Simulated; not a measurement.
# HgTe (P3_221): from the listed cell to zero pressure, part 3 of 3

Where does the pressure of HgTe (P3_221) vanish?

DFT r²SCAN, scalar-relativistic, plane waves, PAW. The steps go on from the part before. The runs add the D3(BJ) dispersion term to the functional named.

### 5 Next volume, run 4

Contents of input.yaml:

```yaml
crystal:
  lattice:
    - [4.5747116066, 0.0, 0.0]
    - [-2.2873558033, 3.9618164663, 0.0]
    - [0.0, 0.0, 10.3470541257]
  atoms:
    - { symbol: Hg, position: [0.6592346136, 0.6592346136, 0.0] }
    - { symbol: Hg, position: [0.3407653864, 0.0, 0.6666666667] }
    - { symbol: Hg, position: [0.0, 0.3407653864, 0.3333333333] }
    - { symbol: Te, position: [0.532714088, 0.532714088, 0.5] }
    - { symbol: Te, position: [0.467285912, 0.0, 0.1666666667] }
    - { symbol: Te, position: [0.0, 0.467285912, 0.8333333333] }
basis:
  ecutwfc: 500
  ecutrho_ratio: 4
kpoints:
  mp_grid: { grid: [8, 8, 4] }
hamiltonian:
  xc: r2scan
  dispersion: d3bj
scf:
  occupations: { method: gaussian, width: 0.05 }
output:
  forces: true
  stress: true
  eigenvalues: true
relax:
  f_tol: 0.01
  max_steps: 40
  cell: { stress_tol: 0.1, fix: [volume] }
```

Run with:

```bash
dft run input.yaml --threads 4 --pin off --max-ram 10240MiB --backend cpu --events-out ev --progress --plain --runs-dir out
```

Standard output, shortened:

```text
Warning: the engine holds no damping parameters fitted to this dispersion correction and functional, so the run takes those fitted to r2scan beside the three-body term, which d3bj leaves out (hamiltonian.dispersion, under Limitations)
Warning: RAYON_NUM_THREADS=4 ignored (pool sized by the plan → 4); use --threads N
[...]
Pseudopotentials: kind: paw
Pseudopotential: Hg, paw, valence charge 20, recommended cutoff 500 eV (meta_gga), Hg.paw
Pseudopotential: Te, paw, valence charge 16, recommended cutoff 500 eV (meta_gga), Te.paw
Functional definition: r2SCAN
[...]
    - [-2.2925816528589733, 3.9708679032519765, -5.436752346587593e-33]
    - [1.2533377167240297e-32, -6.962987315133499e-33, 10.299936483878541]
  atoms:
    - { symbol: Hg, position: [0.6687347029764793, 0.6687347029764793, -1.1374804595960498e-34] }
    - { symbol: Hg, position: [0.3312652970235206, -5.014222009830266e-20, 0.6666666666666666] }
    - { symbol: Hg, position: [-2.7755575615628914e-17, 0.33126529702352053, 0.3333333333333334] }
    - { symbol: Te, position: [0.5256962268593891, 0.525696226859389, 0.5] }
    - { symbol: Te, position: [0.4743037731406107, -7.559956089848479e-19, 0.16666666666666666] }
    - { symbol: Te, position: [5.551115123125783e-17, 0.4743037731406108, 0.8333333333333334] }
```

It took 1.7 min on 4 threads of Arm Neoverse V2, shared host; peak memory 1.1 GiB.

Step by step:

| step | energy from step 1 (meV/atom) | largest force component (eV/Å) | pressure (GPa) | volume (Å³/atom) |
| --- | --- | --- | --- | --- |
| 1 | 0.0 | 0.139 | -0.71 | 31.255 |
| 2 | -0.6 | 0.103 | 0.04 | 31.255 |
| 3 | -1.2 | 0.022 | -0.24 | 31.255 |
| 4 | -1.3 | 0.014 | -0.22 | 31.255 |
| 5 | -1.4 | 0.003 | -0.14 | 31.255 |
| 6 | -1.4 | 0.003 | -0.14 | 31.255 |

Step 1 is the start. Step 6 repeats the geometry before it on a plane-wave basis chosen anew for the final cell, which leaves the energy as it was.

Result: volume 31.255 Å³/atom, pressure -0.14 GPa, gap on the mesh 0.75 eV.

### 6 A new volume, run 5

Contents of input.yaml:

```yaml
crystal:
  lattice:
    - [4.5764574691, 0.0, 0.0]
    - [-2.2882287345, 3.9633284276, 0.0]
    - [0.0, 0.0, 10.2803800235]
  atoms:
    - { symbol: Hg, position: [0.668734703, 0.668734703, 0.0] }
    - { symbol: Hg, position: [0.331265297, 0.0, 0.6666666667] }
    - { symbol: Hg, position: [0.0, 0.331265297, 0.3333333333] }
    - { symbol: Te, position: [0.5256962269, 0.5256962269, 0.5] }
    - { symbol: Te, position: [0.4743037731, 0.0, 0.1666666667] }
    - { symbol: Te, position: [0.0, 0.4743037731, 0.8333333333] }
basis:
  ecutwfc: 500
  ecutrho_ratio: 4
kpoints:
  mp_grid: { grid: [8, 8, 4] }
hamiltonian:
  xc: r2scan
  dispersion: d3bj
scf:
  occupations: { method: gaussian, width: 0.05 }
output:
  forces: true
  stress: true
  eigenvalues: true
relax:
  f_tol: 0.01
  max_steps: 40
  cell: { stress_tol: 0.1, fix: [volume] }
```

Run with:

```bash
dft run input.yaml --threads 4 --pin off --max-ram 10240MiB --backend cpu --events-out ev --progress --plain --runs-dir out
```

Standard output, shortened:

```text
Warning: the engine holds no damping parameters fitted to this dispersion correction and functional, so the run takes those fitted to r2scan beside the three-body term, which d3bj leaves out (hamiltonian.dispersion, under Limitations)
Warning: RAYON_NUM_THREADS=4 ignored (pool sized by the plan → 4); use --threads N
[...]
Pseudopotentials: kind: paw
Pseudopotential: Hg, paw, valence charge 20, recommended cutoff 500 eV (meta_gga), Hg.paw
Pseudopotential: Te, paw, valence charge 16, recommended cutoff 500 eV (meta_gga), Te.paw
Functional definition: r2SCAN
[...]
    - [-2.0878500952382182e-19, -2.0878500951760584e-19, 10.291666527535574]
  atoms:
    - { symbol: Hg, position: [0.6681363261179951, 0.6681363261179952, 1.3466130504782863e-20] }
    - { symbol: Hg, position: [0.331863673882005, -1.6318588929656984e-19, 0.6666666666666665] }
    - { symbol: Hg, position: [2.4000209951492364e-20, 0.33186367388200505, 0.3333333333333333] }
    - { symbol: Te, position: [0.5271473487251578, 0.5271473487251579, 0.4999999999999999] }
    - { symbol: Te, position: [0.47285265127484216, 6.944763112111213e-20, 0.16666666666666663] }
    - { symbol: Te, position: [6.000052487873092e-20, 0.4728526512748422, 0.8333333333333333] }
```

Wall time 63 s (4 threads of Arm Neoverse V2, shared host); peak memory 1.1 GiB.

Step by step:

| step | energy from step 1 (meV/atom) | largest force component (eV/Å) | pressure (GPa) | volume (Å³/atom) |
| --- | --- | --- | --- | --- |
| 1 | 0.0 | 0.033 | 0.14 | 31.078 |
| 2 | 0.0 | 0.025 | -0.05 | 31.078 |
| 3 | -0.1 | 0.004 | 0.02 | 31.078 |
| 4 | -0.1 | 0.004 | 0.02 | 31.078 |

Step 1 is the start. Step 4 repeats the geometry before it on a plane-wave basis chosen anew for the final cell, which leaves the energy as it was. The run keeps the 6 symmetry operations that it found, so it can't reach a distortion that breaks them.

This gives: volume 31.078 Å³/atom, pressure 0.02 GPa, mesh gap 0.75 eV.

### 7 The runs together

| run | functional | volume (Å³/atom) | pressure (GPa) | energy from the first of its functional (meV/atom) | k mesh |
| --- | --- | --- | --- | --- | --- |
| 1 | PBE | 30.377 | -0.13 | 0.0 | 6×6×2 |
| 2 | r2SCAN | 30.377 | 0.55 | 0.0 | 8×8×4 |
| 3 | r2SCAN | 30.498 | 0.47 | -0.4 | 8×8×4 |
| 4 | r2SCAN | 31.255 | -0.14 | -1.2 | 8×8×4 |
| 5 | r2SCAN | 31.078 | 0.02 | -1.3 | 8×8×4 |

The functional changes along the chain: a cheaper one finds the volume first.

### 8 Outcome

This closing draws on all 3 parts. Changes of volume or cell count from the first structure of part 1.

```
         quantity                                                                        value
           volume                                                               31.078 Å³/atom
         pressure                                                                     0.02 GPa
conventional cell  a = 4.574 Å, b = 4.574 Å, c = 10.292 Å, α = 90.00°, β = 90.00°, γ = 120.00°
  gap on the mesh                                                                      0.75 eV
```

What this shows: The volume went from 32.66 to 31.08 Å³/atom (-4.9 %), where 0.02 GPa is left. Spin–orbit coupling is left out, though the cell holds Hg; in elements this heavy it can shift levels and gaps by tenths of an eV.

The gaps are Kohn-Sham values of a semilocal functional, not quasiparticle or optical gaps. Such gaps usually fall short of the measured ones; spin-orbit coupling, left out here, narrows gaps with Hg, Te, so the two errors partly cancel.
